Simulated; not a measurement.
# Li2VO2: magnetic order and moments

The task, for Li2VO2: find which magnetic order is lowest.

Program: an electronic-structure code. Level of theory: DFT PBE, scalar-relativistic, plane waves, PAW for the base; runs at other levels say so in their headings and inputs. These are calculated values, not measurements.

2 further runs of the same task are left out: 2 that didn't finish.

### Step 1. Starting point

The structure is trigonal, space group P-3m1 (No. 164). Conventional cell: a = 3.230 Å, b = 3.230 Å, c = 5.193 Å, α = 90.00°, β = 90.00°, γ = 120.00°. Li (site symmetry 3m) has 4 O at 1.98 to 2.05 Å as nearest neighbours. V (site symmetry -3m) has 6 O at 2.24 Å as nearest neighbours. O (site symmetry 3m) has 4 Li at 1.98 to 2.05 Å and 3 V at 2.24 Å as nearest neighbours.

As a file:

```xyz
5
Lattice="3.2302 0.0000 0.0000 -1.6151 2.7974 0.0000 0.0000 0.0000 5.1931" Properties=species:S:1:pos:R:3 pbc="T T T"
Li    0.0000    1.8649    0.6992
Li    1.6151    0.9325    4.4939
V     0.0000    0.0000    2.5965
O     0.0000    1.8649    3.8437
O     1.6151    0.9325    1.3494
```

The structure comes from the Materials Project (structure only); it is used as listed.

### Step 2. The base input

File input.yaml:

```yaml
crystal:
  lattice:
    - [3.2301733569, 0.0, 0.0]
    - [-1.6150866784, 2.7974121857, 0.0]
    - [0.0, 0.0, 5.193099]
  atoms:
    - { symbol: Li, position: [0.33333333, 0.66666667, 0.134648] }
    - { symbol: Li, position: [0.66666667, 0.33333333, 0.865352] }
    - { symbol: V, position: [0.0, 0.0, 0.5], spin: 2.5 }
    - { symbol: O, position: [0.33333333, 0.66666667, 0.740153] }
    - { symbol: O, position: [0.66666667, 0.33333333, 0.259847] }
basis:
  ecutwfc: 420
kpoints:
  mp_grid: { grid: [12, 12, 8] }
hamiltonian:
  xc: pbe
scf:
  occupations: { method: gaussian, width: 0.02 }
output:
  forces: true
  stress: true
  eigenvalues: true
  populations: true
  write_density: true
  write_potential: true
  elf: true
  volumetric_format: npy
magnetization:
  spin_polarized: true
```

Its results, from an earlier run: -892.0208 eV/atom at zero smearing, pressure -4.54 GPa, largest force 0.265 eV/Å, gap on the mesh 0.50 eV, site moments V +2.27 μB, in 9 SCF cycles and 19 s.

### Step 3. Relaxation, start: no spin polarisation

File input.yaml:

```yaml
crystal:
  lattice:
    - [3.2301733569, 0.0, 0.0]
    - [-1.6150866784, 2.7974121857, 0.0]
    - [0.0, 0.0, 5.193099]
  atoms:
    - { symbol: Li, position: [0.3333333333, 0.6666666667, 0.134648] }
    - { symbol: Li, position: [0.6666666667, 0.3333333333, 0.865352] }
    - { symbol: V, position: [0.0, 0.0, 0.5] }
    - { symbol: O, position: [0.3333333333, 0.6666666667, 0.740153] }
    - { symbol: O, position: [0.6666666667, 0.3333333333, 0.259847] }
basis:
  ecutwfc: 420
kpoints:
  mp_grid: { grid: [12, 12, 8] }
hamiltonian:
  xc: pbe
scf:
  occupations: { method: gaussian, width: 0.02 }
output:
  forces: true
  stress: true
  eigenvalues: true
relax:
  adjacent_minimum: "off"
  f_tol: 0.01
  max_steps: 60
  cell: { stress_tol: 0.05 }
```

Run with:

```console
> dft run input.yaml --threads 1 --pin off --max-ram 2560MiB --backend cpu --events-out ev --progress --plain --runs-dir out
```

Output:

```text
Warning: RAYON_NUM_THREADS=1 ignored (pool sized by the plan → 1); use --threads N
Engine: dft, aarch64-unknown-linux-gnu
Pseudopotentials: kind: paw
Pseudopotential: Li, paw, valence charge 3, recommended cutoff 420 eV (normal), Li.paw
Pseudopotential: V, paw, valence charge 13, recommended cutoff 420 eV (normal), V.paw
Pseudopotential: O, paw, valence charge 6, recommended cutoff 420 eV (normal), O.paw
Functional definition: PBE
  parameter kappa = 0.804
  parameter beta = 0.06672455060314922
  exchange = pbe_x(kappa = kappa, mu = beta*pi^2/3)
  correlation = pbe_c(beta = beta)
Crystal: 5 atoms, lattice volume = 46.925 Å³
Basis set: ecut = 420 eV, 941 PW (Γ), exchange–correlation on 48×48×72 points (8 copies of the dense FFT grid, shifted against one another)
Bands: 21, of which v1, the nominal top of the filled ones, is band 16 counted from 1 (15 counted from 0)
Symmetry: 12 space group operations
Space group: P-3m1 (ITA 164), of the structure as read, at distance tolerance 3.6e-5 Å
k-points: 131 of 1152
Non-local potential: Li, projectors of the file, l = 0: 3, l = 1: 2, l = 2: 1
Non-local potential: V, projectors of the file, l = 0: 3, l = 1: 2, l = 2: 3, l = 3: 1
Non-local potential: O, projectors of the file, l = 0: 2, l = 1: 2, l = 2: 1
PAW form: soft (Blöchl's): semilocal exchange-correlation on the pseudo side does not see the compensation charge
PAW one-centre angular grid: Li, 110 points (default); XC on 64 Gauss nodes
PAW one-centre angular grid: V, 590 points (default); XC on 64 Gauss nodes
PAW one-centre angular grid: O, 110 points (default); XC on 64 Gauss nodes
Initial density: superposition of atomic densities (neutral atoms: chi_scale 0, normalization atom), corrected by the library's trained network
Initial wavefunctions: pseudopotential atomic-orbital guess
Functional: x = pbe(κ = 0.804, μ = 0.2195149727645171), c = pbe(β = 0.06672455060314922)
SCF iter   1: F=—  HF=-4459.436922 eV  |F-HF|=—  |Δ(HF+E_count)|=         —  Δρ=4.96e-3  dr2=5.38e-3  ethr=1.77e-3  ⟨swp⟩=4.4  Hψ=10617  notcnv=0
preconditioner: auto → Kerker (q_TF=auto, 2.546 Å⁻¹)  [metal: Δε(μ)=0.006 eV  Ē_g=10.045 eV  σ=0.020 eV  W_gap=0.18  n_scr=10 (ndim 8)  ℏωp=23.6 eV  f_vac=0.001  D(μ)=6.04/eV (n_scr^D=96)]
SCF iter   2: F=—  HF=-4459.437834 eV  |F-HF|=—  |Δ(HF+E_count)|=   9.12e-4  Δρ=2.91e-3  dr2=2.18e-3  ethr=1.74e-5  ⟨swp⟩=2.0  Hψ=4515  notcnv=0  defer=126
SCF iter   3: F=—  HF=-4459.438309 eV  |F-HF|=—  |Δ(HF+E_count)|=   4.75e-4  Δρ=1.01e-3  dr2=4.07e-4  ethr=7.04e-6  ⟨swp⟩=2.1  Hψ=3145  notcnv=0  defer=126
SCF iter   4: F=—  HF=-4459.438260 eV  |F-HF|=—  |Δ(HF+E_count)|=   4.93e-5  Δρ=3.44e-4  dr2=1.57e-4  ethr=1.31e-6  ⟨swp⟩=1.1  Hψ=2640  notcnv=0  defer=126
SCF iter   5: F=—  HF=-4459.438262 eV  |F-HF|=—  |Δ(HF+E_count)|=   1.71e-6  Δρ=2.07e-4  dr2=1.99e-5  ethr=5.05e-7  ⟨swp⟩=2.0  Hψ=3604  notcnv=0  defer=126
SCF iter   6: F=—  HF=-4459.438175 eV  |F-HF|=—  |Δ(HF+E_count)|=   8.63e-5  Δρ=6.11e-5  dr2=2.83e-6  ethr=6.44e-8  ⟨swp⟩=2.0  Hψ=4538  notcnv=0  defer=126
SCF iter   7: F=—  HF=-4459.438175 eV  |F-HF|=—  |Δ(HF+E_count)|=   2.31e-7  Δρ=1.83e-5  dr2=1.16e-7  ethr=9.11e-9  ⟨swp⟩=2.0  Hψ=3608  notcnv=0  defer=126
SCF iter   8: F=-4459.438175 eV  HF=-4459.438175 eV  |F-HF|=2.05e-9  |Δ(HF+E_count)|=   2.57e-9  Δρ=3.62e-6  dr2=7.23e-9  ethr=3.23e-10  ⟨swp⟩=5.9  Hψ=8824  notcnv=0
SCF 1 converged in 8 iterations: F = -4459.438175 eV  dr2 = 7.23e-9
relax step   1: F+E_penalty+E_count = -4459.43817543 eV  Δ(F+E_penalty+E_count) = +0.000e0 eV  max|allowed force component| = 2.101e-1 eV/Å  Δτ_max = 0.0000 Å  P = -13.134 GPa  Ω = 46.925 Å³  (8 SCF iters, dr2 threshold 1.00e-7 eV, accepted)
[... from here on, the SCF cycles and remarks between the steps are left out, and one step in 2 is shown ...]
relax step   2: F+E_penalty+E_count = -4459.77450176 eV  Δ(F+E_penalty+E_count) = -3.363e-1 eV  max|allowed force component| = 4.361e-1 eV/Å  Δτ_max = 0.0263 Å  P = -8.295 GPa  Ω = 44.312 Å³  energy of the carried Pulay correction = +8.867e-3 eV  (7 SCF iters, dr2 threshold 5.00e-7 eV, accepted)
relax step   4: F+E_penalty+E_count = -4460.00923164 eV  Δ(F+E_penalty+E_count) = -3.520e-2 eV  max|allowed force component| = 1.188e-1 eV/Å  Δτ_max = 0.0457 Å  P = +0.358 GPa  Ω = 41.484 Å³  energy of the carried Pulay correction = +1.905e-2 eV  (6 SCF iters, dr2 threshold 5.00e-7 eV, accepted)
relax step   6: F+E_penalty+E_count = -4460.01124820 eV  Δ(F+E_penalty+E_count) = -3.676e-5 eV  max|allowed force component| = 1.241e-2 eV/Å  Δτ_max = 0.0099 Å  P = -0.085 GPa  Ω = 41.861 Å³  energy of the carried Pulay correction = +1.765e-2 eV  (6 SCF iters, dr2 threshold 4.21e-7 eV, accepted)
relax step   8: F+E_penalty+E_count = -4460.01566095 eV  Δ(F+E_penalty+E_count) = -4.438e-3 eV  max|allowed force component| = 1.041e-3 eV/Å  Δτ_max = 0.0000 Å  P = +0.070 GPa  Ω = 41.886 Å³  stress off target by 1.00e0 GPa  SCF on the basis re-selected at this cell (its energy is not comparable with the rows above)  (7 SCF iters)
relax step  10: F+E_penalty+E_count = -4460.01713578 eV  Δ(F+E_penalty+E_count) = +3.842e-4 eV  max|allowed force component| = 6.649e-3 eV/Å  Δτ_max = 0.0105 Å  P = +0.036 GPa  Ω = 42.359 Å³  energy of the carried Pulay correction = -1.562e-3 eV  (5 SCF iters, dr2 threshold 2.34e-7 eV, accepted)
relax step  12: F+E_penalty+E_count = -4460.01659464 eV  Δ(F+E_penalty+E_count) = +3.020e-4 eV  max|allowed force component| = 3.567e-3 eV/Å  Δτ_max = 0.0057 Å  P = +0.016 GPa  Ω = 42.567 Å³  energy of the carried Pulay correction = -2.254e-3 eV  (7 SCF iters, accepted)
relax step  14: F+E_penalty+E_count = -4460.01587689 eV  Δ(F+E_penalty+E_count) = +7.541e-5 eV  max|allowed force component| = 3.525e-2 eV/Å  Δτ_max = 0.0235 Å  P = +0.088 GPa  Ω = 43.233 Å³  energy of the carried Pulay correction = -4.465e-3 eV  (7 SCF iters, dr2 threshold 1.82e-8 eV, accepted)
relax step  16: F+E_penalty+E_count = -4460.10236231 eV  Δ(F+E_penalty+E_count) = -6.743e-2 eV  max|allowed force component| = 4.481e-1 eV/Å  Δτ_max = 0.0761 Å  P = +1.802 GPa  Ω = 45.627 Å³  energy of the carried Pulay correction = -1.202e-2 eV  (7 SCF iters, dr2 threshold 5.00e-7 eV, accepted)
relax step  18: F+E_penalty+E_count = -4460.21120861 eV  Δ(F+E_penalty+E_count) = -1.470e-2 eV  max|allowed force component| = 2.814e-1 eV/Å  Δτ_max = 0.0641 Å  P = -1.875 GPa  Ω = 48.282 Å³  energy of the carried Pulay correction = -1.994e-2 eV  (9 SCF iters, dr2 threshold 5.00e-7 eV, accepted)
relax step  20: F+E_penalty+E_count = -4460.15621256 eV  Δ(F+E_penalty+E_count) = +6.677e-2 eV  max|allowed force component| = 6.968e-1 eV/Å  Δτ_max = 0.0943 Å  P = -2.044 GPa  Ω = 47.946 Å³  energy of the carried Pulay correction = -1.895e-2 eV  (7 SCF iters, dr2 threshold 5.00e-7 eV, rejected (line search))
relax step  22: F+E_penalty+E_count = -4460.23732262 eV  Δ(F+E_penalty+E_count) = -7.504e-4 eV  max|allowed force component| = 6.242e-3 eV/Å  Δτ_max = 0.0083 Å  P = +0.049 GPa  Ω = 47.318 Å³  energy of the carried Pulay correction = -1.699e-2 eV  (7 SCF iters, dr2 threshold 5.00e-7 eV, accepted)
relax step  24: F+E_penalty+E_count = -4460.44604326 eV  Δ(F+E_penalty+E_count) = -2.088e-1 eV  max|allowed force component| = 1.947e-2 eV/Å  Δτ_max = 0.0000 Å  P = +4.748 GPa  Ω = 47.348 Å³  stress off target by 1.15e1 GPa  SCF on the basis re-selected at this cell (its energy is not comparable with the rows above)  (8 SCF iters)
relax step  26: F+E_penalty+E_count = -4460.59815064 eV  Δ(F+E_penalty+E_count) = -5.477e-2 eV  max|allowed force component| = 6.830e-2 eV/Å  Δτ_max = 0.0379 Å  P = +1.061 GPa  Ω = 50.576 Å³  energy of the carried Pulay correction = -1.026e-2 eV  (6 SCF iters, dr2 threshold 5.00e-7 eV, accepted)
relax step  28: F+E_penalty+E_count = -4460.61006718 eV  Δ(F+E_penalty+E_count) = +5.201e-5 eV  max|allowed force component| = 1.104e-2 eV/Å  Δτ_max = 0.0019 Å  P = -0.056 GPa  Ω = 51.346 Å³  energy of the carried Pulay correction = -1.257e-2 eV  (7 SCF iters, dr2 threshold 2.71e-7 eV, accepted)
relax step  30: F+E_penalty+E_count = -4460.64866353 eV  Δ(F+E_penalty+E_count) = -3.860e-2 eV  max|allowed force component| = 1.321e-3 eV/Å  Δτ_max = 0.0000 Å  P = +1.044 GPa  Ω = 51.358 Å³  stress off target by 2.32e0 GPa  SCF on the basis re-selected at this cell (its energy is not comparable with the rows above)  (8 SCF iters)
relax step  32: F+E_penalty+E_count = -4460.65360451 eV  Δ(F+E_penalty+E_count) = -9.223e-4 eV  max|allowed force component| = 8.502e-3 eV/Å  Δτ_max = 0.0031 Å  P = -0.022 GPa  Ω = 52.731 Å³  energy of the carried Pulay correction = -4.722e-3 eV  (6 SCF iters, dr2 threshold 5.00e-7 eV, accepted)
relax step  34: F+E_penalty+E_count = -4460.65874682 eV  Δ(F+E_penalty+E_count) = +2.782e-4 eV  max|allowed force component| = 1.981e-3 eV/Å  Δτ_max = 0.0033 Å  P = +0.002 GPa  Ω = 52.850 Å³  energy of the carried Pulay correction = -3.595e-4 eV  (6 SCF iters, dr2 threshold 4.91e-8 eV, accepted)
relax step  35: F+E_penalty+E_count = -4460.65907709 eV  Δ(F+E_penalty+E_count) = -3.303e-4 eV  max|allowed force component| = 1.995e-3 eV/Å  Δτ_max = 0.0000 Å  P = +0.003 GPa  Ω = 52.850 Å³  stress off target by 2.05e-2 GPa  SCF on the basis re-selected at this cell (its energy is not comparable with the rows above)  (6 SCF iters)
[... 1 line left out ...]
SCF converged after 6 iterations
Free energy (F): -4460.659077 eV
Harris-Foulkes:  -4460.659077 eV  (|F-HF|=2.73e-12)
Internal energy: -4460.658614 eV  (E = F + TS)
E sigma→0 (E₀):  -4460.658846 eV
Entropy (-TS):   -0.000463 eV (-0.093 meV/atom)
Fermi energy:    8.531344 eV
--- Per-component energies (eV) ---
  E_band       = -436.380873
  E_kinetic    = 734.795379
  E_local      = -4438.197500  (includes V_loc(G=0)·N_el)
  E_nonlocal   = -15.796216
  E_hartree    = 1980.343500
  E_xc         = -301.005626
  E_vxc        = -383.494228  (∫ρ·V_xc dr)
  E_paw        = -1471.083318  (= ΣΔE_a)
  E_vpaw       = -294.380352  (= ΣTr[D̂ρ^β])
  E_aug_tail   = 0.005066  (compensation charges beyond the density's cutoff)
  E_ewald      = -949.719899
  E_smearing   = -0.000463  (= −TS)
  E_closure    = 0.000000  (closes the sum)
  Σ components = -4460.659077   (vs F -4460.659077, Δ=0.00e0)
--- Forces (eV/Å), atoms counted from 1 ---
  atom   1  Li     0.00000000     0.00000000    -0.00113856
  atom   2  Li    -0.00000000    -0.00000000     0.00113856
  atom   3  V      0.00000000    -0.00000000     0.00000000
  atom   4  O      0.00000000     0.00000000     0.00199547
  atom   5  O     -0.00000000    -0.00000000    -0.00199547
  max |Σ_I F_I| component: 2.31e-18 eV/Å
--- Stress (GPa, compression-positive) ---
       -0.005315       0.000000       0.000000
        0.000000      -0.005315       0.000000
        0.000000       0.000000       0.020544
  P = ⅓ Tr σ = 0.0033 GPa (0.033 kbar)
--- Band table (eV; the first three rows and the last of 131) ---
  k-point 0: bands = ["-56.6437", "-37.7031", "-37.7019", "-30.5478", "-30.2639", "-30.2639", "-12.1821", "-11.3654", "0.8946", "3.4250", "3.4250", "3.5352", "5.0628", "5.0628", "6.3046", "8.3720", "8.3720", "8.4770", "10.6106", "10.6106", "12.9817"]
  k-point 1: bands = ["-56.6437", "-37.7032", "-37.7018", "-30.5478", "-30.2639", "-30.2639", "-12.1821", "-11.3655", "0.9032", "3.4247", "3.4247", "3.4945", "5.0626", "5.0626", "6.3831", "8.3720", "8.3720", "8.4388", "10.6105", "10.6105", "12.6575"]
  k-point 2: bands = ["-56.6437", "-37.7034", "-37.7016", "-30.5478", "-30.2639", "-30.2639", "-12.1820", "-11.3656", "0.9247", "3.4005", "3.4247", "3.4247", "5.0624", "5.0624", "6.5809", "8.3328", "8.3720", "8.3720", "10.6107", "10.6107", "12.3185"]
  k-point 130: bands = ["-56.5590", "-37.6572", "-37.6572", "-30.6141", "-30.6141", "-30.4174", "-10.9641", "-10.9641", "1.6786", "1.6786", "1.7245", "2.6758", "2.6837", "2.6837", "8.9667", "8.9667", "9.3776", "11.1862", "11.1862", "12.8802", "14.3094"]
--- Relaxed structure (30 steps of the walk, 29 accepted, 5 SCFs on fresh bases) ---
  F+E_penalty+E_count = -4460.65907709 eV   max|allowed force component| = 1.995e-3 eV/Å   (the final SCF, on the basis selected at the relaxed cell)
  cell:  # Å, volume = 52.8500 Å³
    - [2.8048787479938775, -2.50666844102867e-11, 6.491478995889027e-17]
    - [-1.4024393739752303, 2.4290962503103217, 3.944304526105059e-31]
    - [1.0436248881272787e-16, 6.025371100808459e-17, 7.7568659295557705]
  atoms:
    - { symbol: Li, position: [0.33333333333333337, 0.6666666666666667, 0.2016198363633718] }
    - { symbol: Li, position: [0.6666666666666666, 0.33333333333333337, 0.7983801636366279] }
    - { symbol: V, position: [-9.244463733058732e-33, 0.0, 0.5] }
    - { symbol: O, position: [0.3333333333333333, 0.6666666666666667, 0.6640280092426983] }
    - { symbol: O, position: [0.6666666666666666, 0.33333333333333337, 0.3359719907573017] }
```

Wall time 3.9 min (1 thread of Arm Neoverse V2, shared host); peak memory 0.42 GiB.

Relaxation path:

| step | energy from step 1 (eV/cell) | largest force component (eV/Å) | pressure (GPa) | volume (Å³) |
| --- | --- | --- | --- | --- |
| 1 | 0.0000 | 0.2101 | -13.13 | 46.93 |
| 2 | -0.3363 | 0.4361 | -8.29 | 44.31 |
| 3 | -0.5359 | 0.4558 | 2.50 | 40.62 |
| 4 | -0.5711 | 0.1188 | 0.36 | 41.48 |
| 5 | -0.5730 | 0.0406 | 0.23 | 41.65 |
| 6 | -0.5731 | 0.0124 | -0.08 | 41.86 |
| 7 | -0.5730 | 0.0009 | 0.00 | 41.89 |
| 8 | -0.5775 | 0.0010 | 0.07 | 41.89 |
| 9 | -0.5793 | 0.0164 | 0.22 | 42.12 |
| 10 | -0.5790 | 0.0066 | 0.04 | 42.36 |
| 11 | -0.5787 | 0.0037 | 0.00 | 42.46 |
| 12 | -0.5784 | 0.0036 | 0.02 | 42.57 |
| 13 | -0.5778 | 0.0047 | -0.05 | 42.79 |
| 14 | -0.5777 | 0.0353 | 0.09 | 43.23 |
| 15 | -0.5968 | 0.2459 | 0.62 | 44.48 |
| 16 | -0.6642 | 0.4481 | 1.80 | 45.63 |
| 17 | -0.7583 | 0.3907 | 2.73 | 46.73 |
| 18 | -0.7730 | 0.2814 | -1.88 | 48.28 |
| 19 | -0.7848 | 0.1938 | 0.53 | 46.88 |
| 20 | -0.7180 | 0.6968 | -2.04 | 47.95 |
| 21 | -0.7984 | 0.0481 | 0.52 | 47.12 |
| 22 | -0.7991 | 0.0062 | 0.05 | 47.32 |
| 23 | -0.7991 | 0.0011 | 0.00 | 47.35 |
| 24 | -1.0079 | 0.0195 | 4.75 | 47.35 |
| 25 | -1.1052 | 0.0305 | 2.34 | 49.02 |
| 26 | -1.1600 | 0.0683 | 1.06 | 50.58 |
| 27 | -1.1719 | 0.0425 | 0.30 | 51.26 |
| 28 | -1.1719 | 0.0110 | -0.06 | 51.35 |
| 29 | -1.1719 | 0.0009 | -0.01 | 51.36 |
| 30 | -1.2105 | 0.0013 | 1.04 | 51.36 |
| 31 | -1.2145 | 0.0556 | 0.03 | 52.81 |
| 32 | -1.2154 | 0.0085 | -0.02 | 52.73 |
| 33 | -1.2208 | 0.0086 | 0.01 | 52.73 |
| 34 | -1.2206 | 0.0020 | 0.00 | 52.85 |
| 35 | -1.2209 | 0.0020 | 0.00 | 52.85 |

Step 1 is the start. Steps 8, 24, 30, 33, 35 each repeat the geometry before them on a plane-wave basis chosen anew, so the energy can jump there without any move. Step 20 was tried and not accepted.

|  | before | after | change |
| --- | --- | --- | --- |
| a (Å) | 3.230 | 2.805 | -13.2 % |
| b (Å) | 3.230 | 2.805 | -13.2 % |
| c (Å) | 5.193 | 7.757 | +49.4 % |
| volume (Å³/atom) | 9.39 | 10.57 | +12.6 % |
| shortest distance (Å) | 1.975 | 1.926 | -2.5 % |
| space group (0.01 Å) | P-3m1 | P-3m1 | same |

Forces and stress were held to the start's 12 operations: a distortion of lower symmetry was not tested.

This run gives -892.1318 eV/atom at zero smearing, volume 10.57 Å³/atom and no gap on the mesh.

(Continued in part 2 of 4.)
